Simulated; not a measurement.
# Zr3N2: pulling the crystal apart, part 2 of 2

The task, for Zr3N2: open the crystal across a (0 0 1) plane.

DFT r2SCAN, scalar-relativistic, plane waves, PAW. The steps go on from the part before.

## Step 6: Point d = 0.50 Å

input.yaml

```yaml
crystal:
  lattice:
    - [-5.647236862, 0.0, 0.0]
    - [-2.823618431, -4.8906505836, 0.0]
    - [-2.823618431, -1.6302168612, 10.972032336]
  atoms:
    - { symbol: Zr, position: [0.9624952918, 0.6372827442, 0.7717517674] }
    - { symbol: Zr, position: [0.4549002237, 0.1296876761, 0.2945369718] }
    - { symbol: Zr, position: [0.6372827442, 0.3120701966, 0.7717517674] }
    - { symbol: Zr, position: [0.1296876761, 0.8044751285, 0.2945369718] }
    - { symbol: Zr, position: [0.3120701966, 0.9624952918, 0.7717517674] }
    - { symbol: Zr, position: [0.8044751285, 0.4549002237, 0.2945369718] }
    - { symbol: Zr, position: [0.2011026896, 0.5506775944, 0.055929574] }
    - { symbol: Zr, position: [0.7086977577, 0.0582726625, 0.5331443696] }
    - { symbol: Zr, position: [0.875890142, 0.2011026896, 0.055929574] }
    - { symbol: Zr, position: [0.3834852101, 0.7086977577, 0.5331443696] }
    - { symbol: Zr, position: [0.5506775944, 0.875890142, 0.055929574] }
    - { symbol: Zr, position: [0.0582726625, 0.3834852101, 0.5331443696] }
    - { symbol: "N", position: [0.3412501339, 0.3412501339, 0.6598495984] }
    - { symbol: "N", position: [0.8336550657, 0.8336550657, 0.1826348028] }
    - { symbol: "N", position: [0.4257202864, 0.4257202864, 0.4064391408] }
    - { symbol: "N", position: [0.9333153545, 0.9333153545, 0.8836539364] }
    - { symbol: "N", position: [0.0874525998, 0.0874525998, 0.4212422006] }
    - { symbol: "N", position: [0.595047668, 0.595047668, 0.8984569961] }
    - { symbol: "N", position: [0.1719227523, 0.1719227523, 0.167831743] }
    - { symbol: "N", position: [0.6795178205, 0.6795178205, 0.6450465386] }
basis:
  ecutwfc: 500
kpoints:
  mp_grid: { grid: [8, 8, 4] }
hamiltonian:
  xc: r2scan
scf:
  occupations: { method: gaussian, width: 0.15 }
output:
  forces: true
  stress: true
  eigenvalues: true
```

The run is started by

```sh
$ dft run input.yaml --threads 2 --pin off --max-ram 5120MiB --backend cpu --events-out ev --progress --plain --runs-dir out
```

The program printed:

```text
Warning: crystal.symmetry: narrowed to the stabiliser of the k-point mesh — unitary ops 3 → 1; excluded 2 operations that carry a point of the 8×8×4 mesh (shift [0, 0, 0]) off the mesh (the run samples exactly the mesh kpoints.mp_grid names, as under crystal.symmetry.detect: false, and its converged state has the mesh's symmetry, not the crystal's; ε∞, the Born charges and the force constants of a linear response (`dielectric:` by the response, `phonons.method: dfpt`) are averaged over those of the crystal's operations that the state keeps within a tolerance, where `mesh_tensors`, `unaveraged_element` or `gamma_mean_max_change_ev_ang2` stands beside them; a row that `dielectric.field_direction` solves alone is averaged likewise, with nothing beside; a Γ-centred mesh of equal divisions is mapped onto itself by every operation and keeps the whole group, as does a half-shifted one under kpoints.further_shifts: images)
Warning: RAYON_NUM_THREADS=2 ignored (pool sized by the plan → 2); use --threads N
Engine: dft, x86_64-unknown-linux-gnu
Pseudopotentials: kind: paw
Pseudopotential: Zr, paw, valence charge 12, recommended cutoff 500 eV (meta_gga), Zr.paw
Pseudopotential: N, paw, valence charge 5, recommended cutoff 500 eV (meta_gga), N.paw
Functional definition: r2SCAN
  parameter k0 = 0.174
  parameter k1 = 0.065
  parameter a1 = 4.9479
  exchange = r2scan_x(k0 = k0, k1 = k1, a1 = a1)
  correlation = r2scan_c
Crystal: 20 atoms, lattice volume = 303.033 Å³
Basis set: ecut = 500 eV, 7709 PW (Γ), exchange–correlation on 180×180×360 points (64 copies of the dense FFT grid, shifted against one another)
Bands: 112, of which v1, the nominal top of the filled ones, is band 92 counted from 1 (91 counted from 0)
Symmetry: 1 space group operations
k-points: 132 of 256 (time reversal used)
Non-local potential: Zr, projectors of the file, l = 0: 3, l = 1: 2, l = 2: 2, l = 3: 2
Non-local potential: N, projectors of the file, l = 0: 2, l = 1: 2, l = 2: 1
PAW form: soft (Blöchl's): semilocal exchange-correlation on the pseudo side does not see the compensation charge
PAW frozen core: Zr, regenerated for the run's functional (the file was generated under x = pbe(κ = 0.804, μ = 0.2195149727645171), c = pbe(β = 0.06672455060314922))
PAW frozen core: N, regenerated for the run's functional (the file was generated under x = pbe(κ = 0.804, μ = 0.2195149727645171), c = pbe(β = 0.06672455060314922))
PAW one-centre angular grid: Zr, 590 points (default); XC on 160 Gauss nodes
PAW one-centre angular grid: N, 302 points (default); XC on 160 Gauss nodes
Initial density: superposition of atomic densities (neutral atoms: chi_scale 0, normalization atom), corrected by the library's trained network
Initial wavefunctions: pseudopotential atomic-orbital guess
Functional: x = r2scan, c = r2scan; τ floored in thin density (d = 2e-4 eV/Å³)
SCF iter   1: F=—  HF=-53447.807555 eV  |F-HF|=—  |Δ(HF+E_count)|=         —  Δρ=1.51e-2  dr2=1.04e0  dr2_τ=9.34e-1  ethr=1.77e-3  ⟨swp⟩=5.4  Hψ=58501  notcnv=0
preconditioner: auto → Kerker (q_TF=auto, 2.511 Å⁻¹)  [metal: Δε(μ)=0.012 eV  Ē_g=7.889 eV  σ=0.150 eV  W_gap=0.05  n_scr=86 (ndim 8)  ℏωp=20.0 eV  f_vac=0.000  D(μ)=10.09/eV (n_scr^D=68)]
SCF iter   2: F=—  HF=-53448.338442 eV  |F-HF|=—  |Δ(HF+E_count)|=   5.31e-1  Δρ=7.15e-3  dr2=1.63e-1  dr2_τ=1.69e-2  ethr=5.65e-4  ⟨swp⟩=2.0  Hψ=24160  notcnv=0  defer=1316
SCF iter   3: F=—  HF=-53448.328955 eV  |F-HF|=—  |Δ(HF+E_count)|=   9.49e-3  Δρ=2.67e-3  dr2=1.62e-2  dr2_τ=1.27e-3  ethr=8.86e-5  ⟨swp⟩=2.0  Hψ=18257  notcnv=0  defer=1316
SCF iter   4: F=—  HF=-53448.331571 eV  |F-HF|=—  |Δ(HF+E_count)|=   2.62e-3  Δρ=9.31e-4  dr2=3.61e-3  dr2_τ=4.03e-4  ethr=8.79e-6  ⟨swp⟩=2.0  Hψ=19324  notcnv=0  defer=1316
SCF iter   5: F=—  HF=-53448.331361 eV  |F-HF|=—  |Δ(HF+E_count)|=   2.10e-4  Δρ=3.03e-4  dr2=4.98e-4  dr2_τ=4.28e-5  ethr=1.96e-6  ⟨swp⟩=2.0  Hψ=19316  notcnv=0  defer=1316
SCF iter   6: F=—  HF=-53448.331355 eV  |F-HF|=—  |Δ(HF+E_count)|=   5.89e-6  Δρ=1.51e-4  dr2=1.26e-4  dr2_τ=5.99e-6  ethr=2.71e-7  ⟨swp⟩=2.0  Hψ=19100  notcnv=0  defer=1316
SCF iter   7: F=—  HF=-53448.331341 eV  |F-HF|=—  |Δ(HF+E_count)|=   1.38e-5  Δρ=5.22e-5  dr2=7.83e-6  dr2_τ=1.03e-6  ethr=6.84e-8  ⟨swp⟩=2.0  Hψ=19207  notcnv=0  defer=1316
SCF iter   8: F=—  HF=-53448.331862 eV  |F-HF|=—  |Δ(HF+E_count)|=   5.21e-4  Δρ=1.53e-5  dr2=1.38e-6  dr2_τ=1.06e-7  ethr=4.26e-9  ⟨swp⟩=2.0  Hψ=25848  notcnv=0  defer=1316
SCF iter   9: F=—  HF=-53448.331862 eV  |F-HF|=—  |Δ(HF+E_count)|=   5.05e-8  Δρ=6.93e-6  dr2=1.65e-7  dr2_τ=2.20e-8  ethr=7.47e-10  ⟨swp⟩=2.0  Hψ=19390  notcnv=0  defer=1316
```

Run time: 3.4 min. Hardware: 2 threads of Intel Xeon Platinum 8488C (Sapphire Rapids), shared host.

The run hit its time limit, so its numbers aren't used.

## Step 7: The scan collected

```
     point  energy above the reference (meV/cell)  pressure (GPa)  largest force (eV/Å)
d = 1.00 Å                                 5804.9            -7.1                  2.31
d = 3.00 Å                                11698.3            -4.7                  4.47
```

## Step 8: Summary of results

What follows sums up all 2 parts.

| quantity | value |
| --- | --- |
| points finished | 2 |
| costliest of them | 11698.3 meV/cell at d = 3.00 Å |

What this shows: These few points are not enough to trace the curve.
